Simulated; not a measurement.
# C₃H₉AlS: one molecule under many settings, part 2 of 2

Gaussian basis; the settings change from run to run. Earlier steps stand in the parts before.

## Step 6: B97M-V/def2-mTZVPP

Set apart from the defaults: charge +1, multiplicity 2, high accuracy.

The input, in.yaml:

```yaml
crystal:
  periodic: [false, false, false]
  atoms:
    - {symbol: C, position_ang: [-0.549952, -0.041506, -1.588577]}
    - {symbol: C, position_ang: [0.412345, -0.087253, -0.397994]}
    - {symbol: C, position_ang: [0.534183, 1.278450, 0.268800]}
    - {symbol: Al, position_ang: [-0.085288, -1.555177, 0.813312]}
    - {symbol: S, position_ang: [-0.503734, -1.194336, 2.930929]}
    - {symbol: H, position_ang: [-1.561241, 0.241575, -1.277898]}
    - {symbol: H, position_ang: [-0.623389, -1.003756, -2.103778]}
    - {symbol: H, position_ang: [-0.227690, 0.700447, -2.328726]}
    - {symbol: H, position_ang: [1.402690, -0.367834, -0.787472]}
    - {symbol: H, position_ang: [0.842249, 2.046443, -0.450725]}
    - {symbol: H, position_ang: [1.267575, 1.281161, 1.080008]}
    - {symbol: H, position_ang: [-0.421867, 1.605913, 0.690564]}
    - {symbol: H, position_ang: [-0.236051, -3.058814, 0.335757]}
    - {symbol: H, position_ang: [-0.262630, 0.125588, 2.844704]}
basis:
  gaussian: {orbitals: def2-mTZVPP}
total_charge: 1
magnetization: {spin_polarized: true, initial_magnetization: 1}
hamiltonian: {xc: {name: B97M-V}}
accuracy: high
output: {forces: true}
```

Run with:

```
$ dft run in.yaml --threads 4 --pin off --events-out ev --progress --plain --max-ram 10444MiB
```

Output (excerpt; [...] marks lines left out):

```text
Functional definition: B97M-V
  name "B97M-V"
  cite "Mardirossian & Head-Gordon, J. Chem. Phys. 142, 074111 (2015) doi:10.1063/1.4907719"
  cite "Becke, J. Chem. Phys. 107, 8554 (1997) doi:10.1063/1.475007"
  cite "Vydrov & Van Voorhis, J. Chem. Phys. 133, 244103 (2010) doi:10.1063/1.3521275"
  # Of w^i u^j: cxij and so on, Table III.
[...]
  gx(w, u) = cx00 + cx01*u + cx02*u^2 + (cx10 + cx11*u)*w
  gss(w, u) = css00 + css02*u^2 + css10*w + (css32*w^3 + css42*w^4)*u^2
  gos(w, u) = cos00 + cos01*u + cos03*u^3 + cos10*w + cos32*w^3*u^2
[...]
      + integral(e_c_pw_mod_opposite_spin*gos(b97_w_opposite, b97_u_opposite)) + vv10(b, c)
3419 factors; integrals over basis functions are off by at most 2.2e-8 eV
[...]
mean field -20679.38415604 eV, -759.9533507446 hartree, gradient 5.7e-8 eV, S^2 0.753068; 4 other end points of the search recorded, 0 dependent functions left out
[...]
Atom 4 at    -0.503734    -1.194336     2.930929 Å, force     0.263877     0.167076     0.072311 eV/Å
Atom 5 at    -1.561241     0.241575    -1.277898 Å, force     0.139736     0.109406    -0.157452 eV/Å
Atom 6 at    -0.623389    -1.003756    -2.103778 Å, force     0.065445     0.237504    -0.028490 eV/Å
Atom 7 at    -0.227690     0.700447    -2.328726 Å, force     0.232153     0.046199     0.206154 eV/Å
Atom 8 at     1.402690    -0.367834    -0.787472 Å, force     0.009330    -0.587753     0.438516 eV/Å
Atom 9 at     0.842249     2.046443    -0.450725 Å, force    -0.045375    -0.223490    -0.139218 eV/Å
Atom 10 at     1.267575     1.281161     1.080008 Å, force    -0.047809     0.078775    -0.230109 eV/Å
Atom 11 at    -0.421867     1.605913     0.690564 Å, force     0.111429     0.104261    -0.175816 eV/Å
Atom 12 at    -0.236051    -3.058814     0.335757 Å, force    -0.000289     0.371388    -0.199853 eV/Å
Atom 13 at    -0.262630     0.125588     2.844704 Å, force    -0.229417     0.178593     0.150196 eV/Å
Dipole moment:     0.155144     0.254722    -0.401391 e Å
```

Run time: 2 min. Hardware: 4 threads of Arm Neoverse V1, shared host; peak memory 1.6 GiB.

Largest force 3.780 eV/Å, ⟨S²⟩ 0.753.

## Step 7: PBE0/aug-cc-pVDZ

Set apart from the defaults: multiplicity 3, density fitting with def2-universal-jkfit.

in.yaml, as its differences from that of step 6:

```diff
@@ -18,7 +18,4 @@
 basis:
-  gaussian: {orbitals: def2-mTZVPP}
-total_charge: 1
-magnetization: {spin_polarized: true, initial_magnetization: 1}
-hamiltonian: {xc: {name: B97M-V}}
-accuracy: high
-output: {forces: true}
+  gaussian: {orbitals: aug-cc-pVDZ, fitting: {mean_field: def2-universal-jkfit}}
+magnetization: {spin_polarized: true, initial_magnetization: 2}
+hamiltonian: {xc: {name: PBE0}}
```

Launched as before.

Output (excerpt; [...] marks lines left out):

```text
Functional definition: PBE0
  name "PBE0"
  cite "Adamo & Barone, J. Chem. Phys. 110, 6158 (1999) doi:10.1063/1.478522"
  cite "Perdew, Burke & Ernzerhof, Phys. Rev. Lett. 77, 3865 (1996) doi:10.1103/PhysRevLett.77.3865"
  parent pbe
[...]
643 factors; integrals over basis functions are off by at most 3.7e-1 eV
[...]
mean field -20676.11638524 eV, -759.8332623823 hartree, gradient 4.2e-6 eV, S^2 2.006446; 7 other end points of the search recorded, 0 dependent functions left out
reference -20676.11648564 eV, -759.8332660721 hartree; 29, 27 occupied and 175, 177 virtual orbitals, 643 factors
Total energy: -20676.11648564 eV, -759.8332660721 hartree
```

Run time: 23 s. Hardware: 4 threads of Arm Neoverse V1, shared host.

⟨S²⟩ 2.006.

## Step 8: PBE/aug-cc-pVTZ

This run has density fitting with cc-pVTZ-jkfit, D4 dispersion, the search for lower states set to off.

in.yaml, as its differences from that of step 7:

```diff
@@ -18,4 +18,5 @@
 basis:
-  gaussian: {orbitals: aug-cc-pVDZ, fitting: {mean_field: def2-universal-jkfit}}
-magnetization: {spin_polarized: true, initial_magnetization: 2}
-hamiltonian: {xc: {name: PBE0}}
+  gaussian: {orbitals: aug-cc-pVTZ, fitting: {mean_field: cc-pVTZ-jkfit}}
+hamiltonian: {xc: {name: PBE}, dispersion: d4}
+scf: {lower_state_search: off}
+output: {forces: true}
```

Same command.

Output (excerpt; [...] marks lines left out):

```text
Functional definition: PBE
  name "PBE"
  cite "Perdew, Burke & Ernzerhof, Phys. Rev. Lett. 77, 3865 (1996) doi:10.1103/PhysRevLett.77.3865"
  parent pbe
[...]
749 factors; integrals over basis functions are off by at most 7.4e-1 eV
[...]
mean field -20680.05562819 eV, -759.9780268909 hartree, gradient 7.4e-6 eV, S^2 0.000000; 0 other end points of the search recorded, 0 dependent functions left out
[...]
reference -20680.05570811 eV, -759.9780298277 hartree; 28, 28 occupied and 417, 417 virtual orbitals, 749 factors
Total energy: -20680.36277074 eV, -759.9893141715 hartree
Atom 0 at    -0.549952    -0.041506    -1.588577 Å, force    -0.012158    -0.044310     0.000950 eV/Å
Atom 1 at     0.412345    -0.087253    -0.397994 Å, force     0.003559     0.019913     0.014055 eV/Å
Atom 2 at     0.534183     1.278450     0.268800 Å, force     0.014610    -0.019606     0.027781 eV/Å
[...]
Atom 6 at    -0.623389    -1.003756    -2.103778 Å, force    -0.023029    -0.181170    -0.109984 eV/Å
Atom 7 at    -0.227690     0.700447    -2.328726 Å, force     0.062476     0.150935    -0.154265 eV/Å
Atom 8 at     1.402690    -0.367834    -0.787472 Å, force     0.183204    -0.060247    -0.066962 eV/Å
Atom 9 at     0.842249     2.046443    -0.450725 Å, force     0.061497     0.161614    -0.142442 eV/Å
Atom 10 at     1.267575     1.281161     1.080008 Å, force     0.139109     0.012584     0.161525 eV/Å
Atom 11 at    -0.421867     1.605913     0.690564 Å, force    -0.181786     0.069883     0.085161 eV/Å
Atom 12 at    -0.236051    -3.058814     0.335757 Å, force    -0.022352    -0.149692    -0.031460 eV/Å
Atom 13 at    -0.262630     0.125588     2.844704 Å, force     0.058155     0.320291    -0.016400 eV/Å
Dipole moment:     0.122971     0.241979    -0.282395 e Å
Checks for a lower state left out: stability, starts, cluster_reference, orbital_swaps, neighbouring_geometries, increment
```

Wall time 4.4 s (4 threads of Arm Neoverse V1, shared host); peak memory 1.1 GiB.

Largest force 0.422 eV/Å, dipole 1.88 D.

## Step 9: PBEsol/def2-mTZVPP

Options: multiplicity 3, atoms shaken by 0.08 Å, a point charge of 0.50 e beside it, D4 dispersion, the search for lower states set to light.

The input, in.yaml:

```yaml
crystal:
  periodic: [false, false, false]
  atoms:
    - {symbol: C, position_ang: [-0.619562, -0.011691, -1.590558]}
    - {symbol: C, position_ang: [0.341727, -0.011201, -0.409867]}
    - {symbol: C, position_ang: [0.595259, 1.251628, 0.221255]}
    - {symbol: Al, position_ang: [-0.083407, -1.724664, 0.896947]}
    - {symbol: S, position_ang: [-0.581683, -1.314811, 2.894857]}
    - {symbol: H, position_ang: [-1.576270, 0.252833, -1.288824]}
    - {symbol: H, position_ang: [-0.688208, -0.985299, -2.115831]}
    - {symbol: H, position_ang: [-0.270714, 0.690194, -2.405161]}
    - {symbol: H, position_ang: [1.396494, -0.425133, -0.787245]}
    - {symbol: H, position_ang: [0.833539, 2.177148, -0.647801]}
    - {symbol: H, position_ang: [1.377738, 1.108552, 1.004811]}
    - {symbol: H, position_ang: [-0.440127, 1.610495, 0.861235]}
    - {symbol: H, position_ang: [-0.259904, -3.133575, 0.280682]}
    - {symbol: H, position_ang: [-0.195657, 0.167417, 2.899199]}
basis:
  gaussian: {orbitals: def2-mTZVPP, point_charges: [{charge: 0.50, position_ang: [5.115, 0.428, -0.969]}]}
magnetization: {spin_polarized: true, initial_magnetization: 2}
hamiltonian: {xc: {name: PBEsol}, dispersion: d4}
scf: {lower_state_search: light}
```

Same command.

Output:

```text
Functional definition: PBEsol
  name "PBEsol"
  cite "Perdew et al., Phys. Rev. Lett. 100, 136406 (2008) doi:10.1103/PhysRevLett.100.136406"
  cite "Perdew, Burke & Ernzerhof, Phys. Rev. Lett. 77, 3865 (1996) doi:10.1103/PhysRevLett.77.3865"
  parent pbesol
  exchange = pbesol_x
  correlation = pbesol_c
1553 factors; their error is unknown
mean field evaluation 1: about -20607.0588 eV, gradient 6.2e1 eV
mean field evaluation 2: about -20358.2045 eV, gradient 1.6e2 eV
mean field evaluation 4: about -20616.7898 eV, gradient 3.8e1 eV
mean field evaluation 8: about -20628.6268 eV, gradient 5.1e0 eV
mean field evaluation 16: about -20628.8215 eV, gradient 2.5e-1 eV
mean field evaluation 32: about -20626.3587 eV, gradient 1.2e1 eV
mean field evaluation 64: about -20626.0956 eV, gradient 2.6e0 eV
mean field -20628.82216778 eV, -758.0952319480 hartree, gradient 3.7e-6 eV, S^2 2.003186; 8 other end points of the search recorded, 0 dependent functions left out
reference -20628.82221696 eV, -758.0952337555 hartree; 29, 27 occupied and 122, 124 virtual orbitals, 1553 factors
Total energy: -20628.93133898 eV, -758.0992439156 hartree
```

It took 7 s on 4 threads of Arm Neoverse V1, shared host.

⟨S²⟩ 2.003.

## Step 10: PBE0-DH/aug-cc-pVDZ

This run has the search for lower states set to full.

The input, in.yaml:

```yaml
crystal:
  periodic: [false, false, false]
  atoms:
    - {symbol: C, position_ang: [-0.549952, -0.041506, -1.588577]}
    - {symbol: C, position_ang: [0.412345, -0.087253, -0.397994]}
    - {symbol: C, position_ang: [0.534183, 1.278450, 0.268800]}
    - {symbol: Al, position_ang: [-0.085288, -1.555177, 0.813312]}
    - {symbol: S, position_ang: [-0.503734, -1.194336, 2.930929]}
    - {symbol: H, position_ang: [-1.561241, 0.241575, -1.277898]}
    - {symbol: H, position_ang: [-0.623389, -1.003756, -2.103778]}
    - {symbol: H, position_ang: [-0.227690, 0.700447, -2.328726]}
    - {symbol: H, position_ang: [1.402690, -0.367834, -0.787472]}
    - {symbol: H, position_ang: [0.842249, 2.046443, -0.450725]}
    - {symbol: H, position_ang: [1.267575, 1.281161, 1.080008]}
    - {symbol: H, position_ang: [-0.421867, 1.605913, 0.690564]}
    - {symbol: H, position_ang: [-0.236051, -3.058814, 0.335757]}
    - {symbol: H, position_ang: [-0.262630, 0.125588, 2.844704]}
basis:
  gaussian: {orbitals: aug-cc-pVDZ}
hamiltonian: {xc: {name: PBE0-DH}}
scf: {lower_state_search: full}
```

The command is unchanged.

Output (excerpt; [...] marks lines left out):

```text
Functional definition: PBE0-DH
  name "PBE0-DH"
  cite "Brémond & Adamo, J. Chem. Phys. 135, 024106 (2011) doi:10.1063/1.3604569"
  cite "Perdew, Burke & Ernzerhof, Phys. Rev. Lett. 77, 3865 (1996) doi:10.1103/PhysRevLett.77.3865"
[...]
2023 factors; integrals over basis functions are off by at most 7.4e-4 eV
[...]
mean field -20676.72234734 eV, -759.8555310788 hartree, gradient 5.5e-6 eV, S^2 0.000000; 0 other end points of the search recorded, 0 dependent functions left out
13 core orbitals not correlated: weight in the atoms' cores, before any rotation towards them, 1.000 or more for the frozen orbitals, at most 0.000 for the correlated occupied ones
reference -20676.72239222 eV, -759.8555327282 hartree; 15, 15 occupied and 176, 176 virtual orbitals, 2023 factors
second order -22.63163144 eV of doubles, -0.00000000 eV of singles
Total energy: -20679.55134615 eV, -759.9594948676 hartree
```

Wall time 7 s (4 threads of Arm Neoverse V1, shared host); peak memory 0.72 GiB.

## Step 11: The runs in one table

| level | charge | multiplicity | geometry | functions | energy (eV) | time |
| --- | --- | --- | --- | --- | --- | --- |
| r2SCAN0/6-31G | 0 | 1 | relaxed | 71 | -20684.378 | 2.6 s |
| BLYP/6-31G* | 0 | 1 | relaxed | 101 | -20726.588 | 1.1 s |
| BLYP/pcseg-2 | 0 | 1 | relaxed | 284 | -20691.493 | 6.5 s |
| PBE0/def2-SVP | 0 | 3 | relaxed | 123 | -20668.139 | 9 s |
| B97M-V/def2-mTZVPP | 1 | 2 | relaxed | 151 | -20679.384 | 2 min |
| PBE0/aug-cc-pVDZ | 0 | 3 | relaxed | 204 | -20676.116 | 23 s |
| PBE/aug-cc-pVTZ | 0 | 1 | relaxed | 445 | -20680.363 | 4.4 s |
| PBEsol/def2-mTZVPP | 0 | 3 | shaken, point charge | 151 | -20628.931 | 7 s |
| PBE0-DH/aug-cc-pVDZ | 0 | 1 | relaxed | 204 | -20679.551 | 7 s |

## Step 12: Summary of results

This closing draws on all 2 parts.

```
                                         quantity                      value
                                             runs                          9
                                         quickest         BLYP/6-31G*, 1.1 s
                                          slowest  B97M-V/def2-mTZVPP, 2 min
spread of total energies, same state and geometry                    47.0 eV
                  dipole, same state and geometry             1.88 to 2.97 D
```

Run time spans a factor of 104, from BLYP/6-31G* to B97M-V/def2-mTZVPP. The jobs differ in tasks and options as well as level. Some of these runs are scalar-relativistic and others not, which shifts the totals of all-electron atoms past neon by eV; core potentials, where a basis has them, take the core out of the total altogether. At the PBE0-D4/def2-TZVP geometry and in the same state, runs without warnings or point charges leave forces up to 0.93 eV/Å (r2SCAN0/6-31G). At that geometry and state the dipole changes by 58 % between the lowest and highest value.
